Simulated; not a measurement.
# SnF2: a trial structure relaxed, part 2 of 3

Aim: relax SnF2 from this start, structure listed in a database for this formula (C2/c, No. 15), and see where it ends.

DFT PBE, scalar-relativistic, plane waves, PAW. The steps go on from the part before.

**3. The relaxation**

input.yaml reads:

```yaml
crystal:
  lattice:
    - [6.5436825133, -2.4383139591, 0.0]
    - [6.5436825133, 2.4383139591, 0.0]
    - [-4.447519912, 0.0, 12.9942009519]
  atoms:
    - { symbol: Sn, position: [0.58556722, 0.64613507, 0.6857704] }
    - { symbol: Sn, position: [0.35386493, 0.41443278, 0.8142296] }
    - { symbol: Sn, position: [0.41443278, 0.35386493, 0.3142296] }
    - { symbol: Sn, position: [0.64613507, 0.58556722, 0.1857704] }
    - { symbol: Sn, position: [0.86904833, 0.87397553, 0.55768124] }
    - { symbol: Sn, position: [0.12602447, 0.13095167, 0.94231876] }
    - { symbol: Sn, position: [0.13095167, 0.12602447, 0.44231876] }
    - { symbol: Sn, position: [0.87397553, 0.86904833, 0.05768124] }
    - { symbol: F, position: [0.79655523, 0.13948304, 0.91716628] }
    - { symbol: F, position: [0.86051696, 0.20344477, 0.58283372] }
    - { symbol: F, position: [0.20344477, 0.86051696, 0.08283372] }
    - { symbol: F, position: [0.13948304, 0.79655523, 0.41716628] }
    - { symbol: F, position: [0.51770624, 0.83575409, 0.54214503] }
    - { symbol: F, position: [0.16424591, 0.48229376, 0.95785497] }
    - { symbol: F, position: [0.48229376, 0.16424591, 0.45785497] }
    - { symbol: F, position: [0.83575409, 0.51770624, 0.04214503] }
    - { symbol: F, position: [0.02380289, 0.49077652, 0.30613445] }
    - { symbol: F, position: [0.50922348, 0.97619711, 0.19386555] }
    - { symbol: F, position: [0.97619711, 0.50922348, 0.69386555] }
    - { symbol: F, position: [0.49077652, 0.02380289, 0.80613445] }
    - { symbol: F, position: [0.16746404, 0.60236858, 0.17969031] }
    - { symbol: F, position: [0.39763142, 0.83253596, 0.32030969] }
    - { symbol: F, position: [0.83253596, 0.39763142, 0.82030969] }
    - { symbol: F, position: [0.60236858, 0.16746404, 0.67969031] }
basis:
  ecutwfc: 420
kpoints:
  mp_grid: { grid: [6, 6, 2] }
hamiltonian:
  xc: pbe
scf:
  occupations: { method: gaussian, width: 0.02 }
output:
  forces: true
  stress: true
  eigenvalues: true
relax:
  adjacent_minimum: "off"
  f_tol: 0.01
  max_steps: 80
  cell: { stress_tol: 0.05 }
```

Command:

```sh
$ dft run input.yaml --threads 4 --pin off --max-ram 10240MiB --backend cpu --events-out ev --progress --plain --runs-dir out
```

Output:

```text
Warning: RAYON_NUM_THREADS=4 ignored (pool sized by the plan → 4); use --threads N
Engine: dft, x86_64-unknown-linux-gnu
Pseudopotentials: kind: paw
Pseudopotential: Sn, paw, valence charge 14, recommended cutoff 420 eV (normal), Sn.paw
Pseudopotential: F, paw, valence charge 7, recommended cutoff 420 eV (normal), F.paw
Functional definition: PBE
  parameter kappa = 0.804
  parameter beta = 0.06672455060314922
  exchange = pbe_x(kappa = kappa, mu = beta*pi^2/3)
  correlation = pbe_c(beta = beta)
Crystal: 24 atoms, lattice volume = 414.659 Å³
Basis set: ecut = 420 eV, 8103 PW (Γ), exchange–correlation on 96×96×192 points (8 copies of the dense FFT grid, shifted against one another)
Bands: 136, of which v1, the nominal top of the filled ones, is band 112 counted from 1 (111 counted from 0)
Symmetry: 4 space group operations
Space group: C2/c (ITA 15), of the structure as read, at distance tolerance 7.5e-5 Å
k-points: 26 of 72
Non-local potential: Sn, projectors of the file, l = 0: 2, l = 1: 2, l = 2: 2, l = 3: 2
Non-local potential: F, projectors of the file, l = 0: 2, l = 1: 2, l = 2: 1
PAW form: soft (Blöchl's): semilocal exchange-correlation on the pseudo side does not see the compensation charge
PAW one-centre angular grid: Sn, 590 points (default); XC on 64 Gauss nodes
PAW one-centre angular grid: F, 110 points (default); XC on 64 Gauss nodes
Initial density: superposition of atomic densities (neutral atoms: chi_scale 0, normalization atom), corrected by the library's trained network
Initial wavefunctions: pseudopotential atomic-orbital guess
Functional: x = pbe(κ = 0.804, μ = 0.2195149727645171), c = pbe(β = 0.06672455060314922)
SCF iter   1: F=—  HF=-61137.051048 eV  |F-HF|=—  |Δ(HF+E_count)|=         —  Δρ=2.36e-3  dr2=2.30e-2  ethr=1.77e-3  ⟨swp⟩=6.0  Hψ=13495  notcnv=0
preconditioner: auto → Resta (q_TF=auto, 2.462 Å⁻¹)  ε∞=3.3  [insulator: Δε(μ)=3.090 eV  Ē_g=18.148 eV  σ=0.020 eV  W_gap=1.00  n_scr=102 (ndim 8)  ℏωp=27.3 eV  f_vac=0.100  D(μ)=0.00/eV (n_scr^D=0)  ε∞_Penn≈3.3]
SCF iter   2: F=—  HF=-61137.052656 eV  |F-HF|=—  |Δ(HF+E_count)|=   1.61e-3  Δρ=1.17e-3  dr2=3.13e-3  ethr=1.03e-5  ⟨swp⟩=2.0  Hψ=7133  notcnv=0  defer=484
SCF iter   3: F=—  HF=-61137.053296 eV  |F-HF|=—  |Δ(HF+E_count)|=   6.40e-4  Δρ=4.71e-4  dr2=9.28e-4  ethr=1.40e-6  ⟨swp⟩=2.0  Hψ=5630  notcnv=0  defer=484
SCF iter   4: F=—  HF=-61137.053774 eV  |F-HF|=—  |Δ(HF+E_count)|=   4.78e-4  Δρ=1.10e-4  dr2=5.68e-5  ethr=4.14e-7  ⟨swp⟩=2.0  Hψ=4508  notcnv=0  defer=484
SCF iter   5: F=—  HF=-61137.053574 eV  |F-HF|=—  |Δ(HF+E_count)|=   2.01e-4  Δρ=7.80e-5  dr2=1.69e-5  ethr=2.54e-8  ⟨swp⟩=2.1  Hψ=5903  notcnv=0  defer=484
SCF iter   6: F=—  HF=-61137.053576 eV  |F-HF|=—  |Δ(HF+E_count)|=   1.75e-6  Δρ=2.27e-5  dr2=1.65e-6  ethr=7.53e-9  ⟨swp⟩=2.0  Hψ=5910  notcnv=0  defer=484
SCF iter   7: F=—  HF=-61137.053577 eV  |F-HF|=—  |Δ(HF+E_count)|=   1.43e-6  Δρ=5.34e-6  dr2=1.30e-7  ethr=7.35e-10  ⟨swp⟩=2.0  Hψ=4508  notcnv=0  defer=484
SCF iter   8: F=-61137.053577 eV  HF=-61137.053577 eV  |F-HF|=3.06e-9  |Δ(HF+E_count)|=   2.22e-7  Δρ=2.36e-6  dr2=1.89e-8  ethr=4.46e-11  ⟨swp⟩=9.9  Hψ=16270  notcnv=0
SCF 1 converged in 8 iterations: F = -61137.053577 eV  dr2 = 1.89e-8
relax step   1: F+E_penalty+E_count = -61137.05357726 eV  Δ(F+E_penalty+E_count) = +0.000e0 eV  max|allowed force component| = 3.107e-1 eV/Å  Δτ_max = 0.0000 Å  P = +3.532 GPa  Ω = 414.659 Å³  (8 SCF iters, dr2 threshold 1.00e-7 eV, accepted)
[... from here on, the SCF cycles and remarks between the steps are left out ...]
relax step   2: F+E_penalty+E_count = -61137.17890566 eV  Δ(F+E_penalty+E_count) = -1.253e-1 eV  max|allowed force component| = 1.035e-1 eV/Å  Δτ_max = 0.1279 Å  P = -0.743 GPa  Ω = 462.877 Å³  energy of the carried Pulay correction = -1.471e-1 eV  (8 SCF iters, dr2 threshold 2.40e-6 eV, accepted)
relax step   3: F+E_penalty+E_count = -61137.25724602 eV  Δ(F+E_penalty+E_count) = -7.834e-2 eV  max|allowed force component| = 4.887e-2 eV/Å  Δτ_max = 0.0434 Å  P = +0.031 GPa  Ω = 451.372 Å³  energy of the carried Pulay correction = -1.135e-1 eV  (7 SCF iters, dr2 threshold 2.40e-6 eV, accepted)
relax step   4: F+E_penalty+E_count = -61137.25730347 eV  Δ(F+E_penalty+E_count) = -5.745e-5 eV  max|allowed force component| = 2.089e-1 eV/Å  Δτ_max = 0.0975 Å  P = -0.118 GPa  Ω = 450.586 Å³  energy of the carried Pulay correction = -1.111e-1 eV  (9 SCF iters, dr2 threshold 1.49e-7 eV, rejected (line search))
relax step   5: F+E_penalty+E_count = -61137.27137407 eV  Δ(F+E_penalty+E_count) = -1.413e-2 eV  max|allowed force component| = 1.704e-2 eV/Å  Δτ_max = 0.0477 Å  P = +0.008 GPa  Ω = 450.457 Å³  energy of the carried Pulay correction = -1.108e-1 eV  (12 SCF iters, accepted)
relax step   6: F+E_penalty+E_count = -61137.27358253 eV  Δ(F+E_penalty+E_count) = -2.208e-3 eV  max|allowed force component| = 7.571e-3 eV/Å  Δτ_max = 0.0411 Å  P = -0.020 GPa  Ω = 450.699 Å³  energy of the carried Pulay correction = -1.115e-1 eV  (8 SCF iters, dr2 threshold 1.82e-8 eV, accepted)
relax step   7: F+E_penalty+E_count = -61137.27500937 eV  Δ(F+E_penalty+E_count) = -1.427e-3 eV  max|allowed force component| = 6.638e-3 eV/Å  Δτ_max = 0.0159 Å  P = +0.002 GPa  Ω = 450.335 Å³  energy of the carried Pulay correction = -1.104e-1 eV  (9 SCF iters, accepted)
relax step   8: F+E_penalty+E_count = -61137.46282325 eV  Δ(F+E_penalty+E_count) = -1.878e-1 eV  max|allowed force component| = 7.058e-3 eV/Å  Δτ_max = 0.0000 Å  P = +0.731 GPa  Ω = 450.335 Å³  stress off target by 8.11e-1 GPa  SCF on the basis re-selected at this cell (its energy is not comparable with the rows above)  (8 SCF iters)
relax step   9: F+E_penalty+E_count = -61137.45649229 eV  Δ(F+E_penalty+E_count) = +6.331e-3 eV  max|allowed force component| = 2.735e-2 eV/Å  Δτ_max = 0.0446 Å  P = +0.263 GPa  Ω = 463.955 Å³  energy of the carried Pulay correction = -4.520e-2 eV  (7 SCF iters, dr2 threshold 1.64e-6 eV, accepted)
relax step  10: F+E_penalty+E_count = -61137.42506263 eV  Δ(F+E_penalty+E_count) = +3.143e-2 eV  max|allowed force component| = 8.348e-2 eV/Å  Δτ_max = 0.0317 Å  P = -0.308 GPa  Ω = 471.745 Å³  energy of the carried Pulay correction = -7.584e-2 eV  (8 SCF iters, dr2 threshold 2.52e-7 eV, rejected (line search))
relax step  11: F+E_penalty+E_count = -61137.44469448 eV  Δ(F+E_penalty+E_count) = +1.180e-2 eV  max|allowed force component| = 1.239e-2 eV/Å  Δτ_max = 0.0185 Å  P = +0.107 GPa  Ω = 469.093 Å³  energy of the carried Pulay correction = -6.497e-2 eV  (11 SCF iters, accepted)
relax step  12: F+E_penalty+E_count = -61137.43618156 eV  Δ(F+E_penalty+E_count) = +8.513e-3 eV  max|allowed force component| = 5.322e-3 eV/Å  Δτ_max = 0.0150 Å  P = +0.003 GPa  Ω = 471.542 Å³  energy of the carried Pulay correction = -7.496e-2 eV  (8 SCF iters, dr2 threshold 4.96e-8 eV, accepted)
relax step  13: F+E_penalty+E_count = -61137.51943373 eV  Δ(F+E_penalty+E_count) = -8.325e-2 eV  max|allowed force component| = 4.985e-3 eV/Å  Δτ_max = 0.0000 Å  P = +0.118 GPa  Ω = 471.542 Å³  stress off target by 2.08e-1 GPa  SCF on the basis re-selected at this cell (its energy is not comparable with the rows above)  (7 SCF iters)
relax step  14: F+E_penalty+E_count = -61137.50996732 eV  Δ(F+E_penalty+E_count) = +9.466e-3 eV  max|allowed force component| = 4.243e-3 eV/Å  Δτ_max = 0.0145 Å  P = +0.021 GPa  Ω = 475.894 Å³  energy of the carried Pulay correction = -1.289e-2 eV  (8 SCF iters, dr2 threshold 1.09e-7 eV, accepted)
relax step  15: F+E_penalty+E_count = -61137.50639265 eV  Δ(F+E_penalty+E_count) = +3.575e-3 eV  max|allowed force component| = 3.277e-3 eV/Å  Δτ_max = 0.0099 Å  P = +0.002 GPa  Ω = 477.159 Å³  energy of the carried Pulay correction = -1.682e-2 eV  (8 SCF iters, dr2 threshold 7.35e-9 eV, accepted)
relax step  16: F+E_penalty+E_count = -61137.52476339 eV  Δ(F+E_penalty+E_count) = -1.837e-2 eV  max|allowed force component| = 3.620e-3 eV/Å  Δτ_max = 0.0000 Å  P = +0.022 GPa  Ω = 477.159 Å³  stress off target by 7.39e-2 GPa  SCF on the basis re-selected at this cell (its energy is not comparable with the rows above)  (6 SCF iters)
relax step  17: F+E_penalty+E_count = -61137.52202690 eV  Δ(F+E_penalty+E_count) = +2.736e-3 eV  max|allowed force component| = 2.551e-3 eV/Å  Δτ_max = 0.0053 Å  P = +0.002 GPa  Ω = 478.306 Å³  energy of the carried Pulay correction = -3.269e-3 eV  (7 SCF iters, dr2 threshold 1.37e-8 eV, accepted)
relax step  18: F+E_penalty+E_count = -61137.52520724 eV  Δ(F+E_penalty+E_count) = -3.180e-3 eV  max|allowed force component| = 2.519e-3 eV/Å  Δτ_max = 0.0000 Å  P = +0.005 GPa  Ω = 478.306 Å³  stress off target by 2.82e-2 GPa  SCF on the basis re-selected at this cell (its energy is not comparable with the rows above)  (6 SCF iters)
basis re-selected at this cell: Δ(F+E_penalty+E_count) = -3.180e-3 eV, ΔP = +0.004 GPa vs the last step (what re-selecting the basis moved, of the pressure what is left beyond the Pulay correction that the steps carried, after the strain that the cell walked since its last selection, with what the two solves' SCF thresholds leave and, on support functions, any second-order correction that the steps lacked; it is no measure of the basis error at this ecutwfc). This SCF's stress stands 2.82e-2 GPa from its target on what of the cell is left free (relax.cell.stress_tol is 5.00e-2 GPa) and its largest allowed force component is 2.52e-3 eV/Å (relax.f_tol is 1.00e-2 eV/Å): within both
SCF converged after 6 iterations
Free energy (F): -61137.525207 eV
Harris-Foulkes:  -61137.525207 eV  (|F-HF|=7.28e-12)
Internal energy: -61137.525207 eV  (E = F + TS)
E sigma→0 (E₀):  -61137.525207 eV
Fermi energy:    5.191455 eV
--- Per-component energies (eV) ---
  E_band       = -1926.426812
  E_kinetic    = 4771.727024
  E_local      = -20423.878410  (includes V_loc(G=0)·N_el)
  E_nonlocal   = 910.750075
  E_hartree    = 9533.949148
  E_xc         = -4337.100600
  E_vxc        = -2399.573206  (∫ρ·V_xc dr)
  E_paw        = -36270.910537  (= ΣΔE_a)
  E_vpaw       = -3853.383345  (= ΣTr[D̂ρ^β])
  E_aug_tail   = 0.032843  (compensation charges beyond the density's cutoff)
  E_ewald      = -15322.094750
  E_smearing   = -0.000000  (= −TS)
  E_closure    = 0.000000  (closes the sum)
  Σ components = -61137.525207   (vs F -61137.525207, Δ=0.00e0)
--- Forces (eV/Å), atoms counted from 1 ---
  atom   1  Sn     0.00147117    -0.00140149    -0.00033945
  atom   2  Sn    -0.00147117    -0.00140149     0.00033945
  atom   3  Sn    -0.00147117     0.00140149     0.00033945
  atom   4  Sn     0.00147117     0.00140149    -0.00033945
  atom   5  Sn    -0.00046052     0.00251864     0.00135263
  atom   6  Sn     0.00046052     0.00251864    -0.00135263
  atom   7  Sn     0.00046052    -0.00251864    -0.00135263
  atom   8  Sn    -0.00046052    -0.00251864     0.00135263
  atom   9  F      0.00039940    -0.00027162    -0.00002352
  atom  10  F     -0.00039940    -0.00027162     0.00002352
  atom  11  F     -0.00039940     0.00027162     0.00002352
  atom  12  F      0.00039940     0.00027162    -0.00002352
  atom  13  F      0.00016690     0.00004621    -0.00068660
  atom  14  F     -0.00016690     0.00004621     0.00068660
  atom  15  F     -0.00016690    -0.00004621     0.00068660
  atom  16  F      0.00016690    -0.00004621    -0.00068660
  atom  17  F      0.00032557    -0.00072691    -0.00025651
  atom  18  F     -0.00032557    -0.00072691     0.00025651
  atom  19  F     -0.00032557     0.00072691     0.00025651
  atom  20  F      0.00032557     0.00072691    -0.00025651
  atom  21  F      0.00099215     0.00051064    -0.00125996
  atom  22  F     -0.00099215     0.00051064     0.00125996
  atom  23  F     -0.00099215    -0.00051064     0.00125996
  atom  24  F      0.00099215    -0.00051064    -0.00125996
  max |Σ_I F_I| component: 4.34e-19 eV/Å
--- Stress (GPa, compression-positive) ---
       -0.000796       0.000000      -0.008251
        0.000000       0.028197       0.000000
       -0.008251       0.000000      -0.011167
  P = ⅓ Tr σ = 0.0054 GPa (0.054 kbar)
--- Band table (eV; the first three rows and the last of 26) ---
  k-point 0: bands = ["-18.9596", "-18.9447", "-18.8897", "-18.8786", "-18.8775", "-18.8579", "-18.7861", "-18.7814", "-18.7743", "-18.7372", "-18.7348", "-18.7144", "-18.6934", "-18.6912", "-18.6332", "-18.6267", "-16.6007", "-16.5975", "-16.5932", "-16.5912", "-16.5886", "-16.5830", "-16.5821", "-16.5692", "-16.5566", "-16.5527", "-16.5453", "-16.5330", "-16.5330", "-16.5327", "-16.5321", "-16.5184", "-16.5170", "-16.5169", "-16.5042", "-16.4761", "-16.4752", "-16.4743", "-16.4701", "-16.4700", "-16.4560", "-16.4550", "-16.4530", "-16.4194", "-16.3772", "-16.3604", "-16.3292", "-16.3186", "-16.2812", "-16.2530", "-16.2306", "-16.1820", "-16.1653", "-16.1052", "-16.0333", "-16.0225", "-3.7527", "-3.5476", "-3.5136", "-3.5039", "-3.0276", "-2.9105", "-2.0934", "-1.4192", "-1.2782", "-1.2418", "-1.1414", "-1.1343", "-1.0272", "-0.8514", "-0.7921", "-0.6777", "-0.6754", "-0.5953", "-0.4544", "-0.3703", "-0.3546", "-0.3184", "-0.2123", "-0.1990", "-0.1607", "0.0169", "0.0312", "0.0561", "0.1597", "0.1659", "0.1673", "0.1847", "0.1926", "0.2174", "0.3637", "0.3757", "0.4299", "0.5421", "0.5425", "0.5542", "0.5546", "0.6540", "0.6637", "0.6637", "0.6820", "0.7509", "0.7937", "0.8244", "0.8823", "1.6987", "1.8796", "2.8506", "3.1708", "3.1730", "3.1916", "3.2233", "7.0859", "7.6585", "7.7565", "7.7969", "7.9382", "7.9697", "8.5997", "8.6237", "8.8497", "8.9630", "9.0844", "9.1231", "9.2212", "9.3089", "9.5409", "9.7938", "9.9281", "9.9603", "9.9964", "10.1969", "10.3930", "10.5962", "10.6480", "10.8506"]
[... 3 lines left out ...]
--- Relaxed structure (14 steps of the walk, 12 accepted, 4 SCFs on fresh bases) ---
  F+E_penalty+E_count = -61137.52520724 eV   max|allowed force component| = 2.519e-3 eV/Å   (the final SCF, on the basis selected at the relaxed cell)
  cell:  # Å, volume = 478.3060 Å³
    - [6.752286059651715, -2.616777368868498, 0.01124689643462839]
    - [6.752286059651715, 2.616777368868498, 0.01124689643462839]
    - [-4.566967026398911, 0.0, 13.527393066289948]
  atoms:
    - { symbol: Sn, position: [0.620242209068504, 0.6229735087026386, 0.6852448030344966] }
    - { symbol: Sn, position: [0.37702649129736143, 0.379757790931496, 0.8147551969655032] }
    - { symbol: Sn, position: [0.379757790931496, 0.37702649129736143, 0.3147551969655033] }
    - { symbol: Sn, position: [0.6229735087026386, 0.6202422090685039, 0.1852448030344967] }
    - { symbol: Sn, position: [0.8383920018236595, 0.9078001965018792, 0.5588090421996397] }
    - { symbol: Sn, position: [0.09219980349812099, 0.16160799817634067, 0.9411909578003603] }
    - { symbol: Sn, position: [0.16160799817634056, 0.0921998034981209, 0.4411909578003601] }
    - { symbol: Sn, position: [0.9078001965018792, 0.8383920018236595, 0.058809042199639804] }
    - { symbol: F, position: [0.8016098508787344, 0.12918192904134193, 0.9130859797516582] }
    - { symbol: F, position: [0.8708180709586579, 0.19839014912126554, 0.5869140202483414] }
    - { symbol: F, position: [0.19839014912126554, 0.8708180709586579, 0.08691402024834145] }
    - { symbol: F, position: [0.12918192904134182, 0.8016098508787343, 0.41308597975165856] }
    - { symbol: F, position: [0.526223763780368, 0.8209841831510438, 0.5371485720449258] }
    - { symbol: F, position: [0.1790158168489562, 0.47377623621963216, 0.9628514279550742] }
    - { symbol: F, position: [0.47377623621963205, 0.17901581684895612, 0.4628514279550741] }
    - { symbol: F, position: [0.820984183151044, 0.5262237637803682, 0.037148572044925936] }
    - { symbol: F, position: [0.019905316221278363, 0.4790381315063734, 0.3029980206594875] }
    - { symbol: F, position: [0.5209618684936266, 0.9800946837787219, 0.19700197934051247] }
    - { symbol: F, position: [0.9800946837787218, 0.5209618684936265, 0.6970019793405126] }
    - { symbol: F, position: [0.47903813150637353, 0.019905316221278446, 0.8029980206594876] }
    - { symbol: F, position: [0.17615962960964543, 0.5935895214256665, 0.179120008824978] }
    - { symbol: F, position: [0.40641047857433327, 0.8238403703903544, 0.3208799911750218] }
    - { symbol: F, position: [0.8238403703903543, 0.4064104785743333, 0.8208799911750218] }
    - { symbol: F, position: [0.5935895214256665, 0.17615962960964546, 0.6791200088249781] }
```

Wall time 4.8 min (4 threads of Intel Xeon 6975P-C (Granite Rapids), shared host); peak memory 2.3 GiB.

Step by step:

| step | energy from step 1 (eV/cell) | largest force component (eV/Å) | pressure (GPa) | volume (Å³) |
| --- | --- | --- | --- | --- |
| 1 | 0.0000 | 0.3107 | 3.53 | 414.66 |
| 2 | -0.1253 | 0.1035 | -0.74 | 462.88 |
| 3 | -0.2037 | 0.0489 | 0.03 | 451.37 |
| 4 | -0.2037 | 0.2089 | -0.12 | 450.59 |
| 5 | -0.2178 | 0.0170 | 0.01 | 450.46 |
| 6 | -0.2200 | 0.0076 | -0.02 | 450.70 |
| 7 | -0.2214 | 0.0066 | 0.00 | 450.34 |
| 8 | -0.4092 | 0.0071 | 0.73 | 450.34 |
| 9 | -0.4029 | 0.0274 | 0.26 | 463.96 |
| 10 | -0.3715 | 0.0835 | -0.31 | 471.75 |
| 11 | -0.3911 | 0.0124 | 0.11 | 469.09 |
| 12 | -0.3826 | 0.0053 | 0.00 | 471.54 |
| 13 | -0.4659 | 0.0050 | 0.12 | 471.54 |
| 14 | -0.4564 | 0.0042 | 0.02 | 475.89 |
| 15 | -0.4528 | 0.0033 | 0.00 | 477.16 |
| 16 | -0.4712 | 0.0036 | 0.02 | 477.16 |
| 17 | -0.4685 | 0.0026 | 0.00 | 478.31 |
| 18 | -0.4716 | 0.0025 | 0.01 | 478.31 |

Step 1 is the start. Steps 8, 13, 16, 18 each repeat the geometry before them on a plane-wave basis chosen anew, so the energy can jump there without any move. Steps 4, 10 were tried and not accepted. The walk judges its steps with a correction for the finite basis (Pulay term) that this column leaves out, so accepted steps can climb here and lower ones be refused.

|  | before | after | change |
| --- | --- | --- | --- |
| a (Å) | 6.983 | 7.242 | +3.7 % |
| b (Å) | 6.983 | 7.242 | +3.7 % |
| c (Å) | 13.734 | 14.278 | +4.0 % |
| α (°) | 107.66 | 107.26 | -0.4 % |
| β (°) | 107.66 | 107.26 | -0.4 % |
| γ (°) | 40.87 | 42.37 | +3.7 % |
| volume (Å³/atom) | 17.28 | 19.93 | +15.3 % |
| shortest distance (Å) | 2.075 | 2.082 | +0.3 % |
| space group (0.01 Å) | C2/c | C2/c | same |

The end holds layers, chains or molecules that no bond joins, and this functional has no dispersion term, so the space between them comes out too large.

The run keeps the 4 symmetry operations of the start, so it could not have lowered the symmetry.

[end of part 2 of 3]
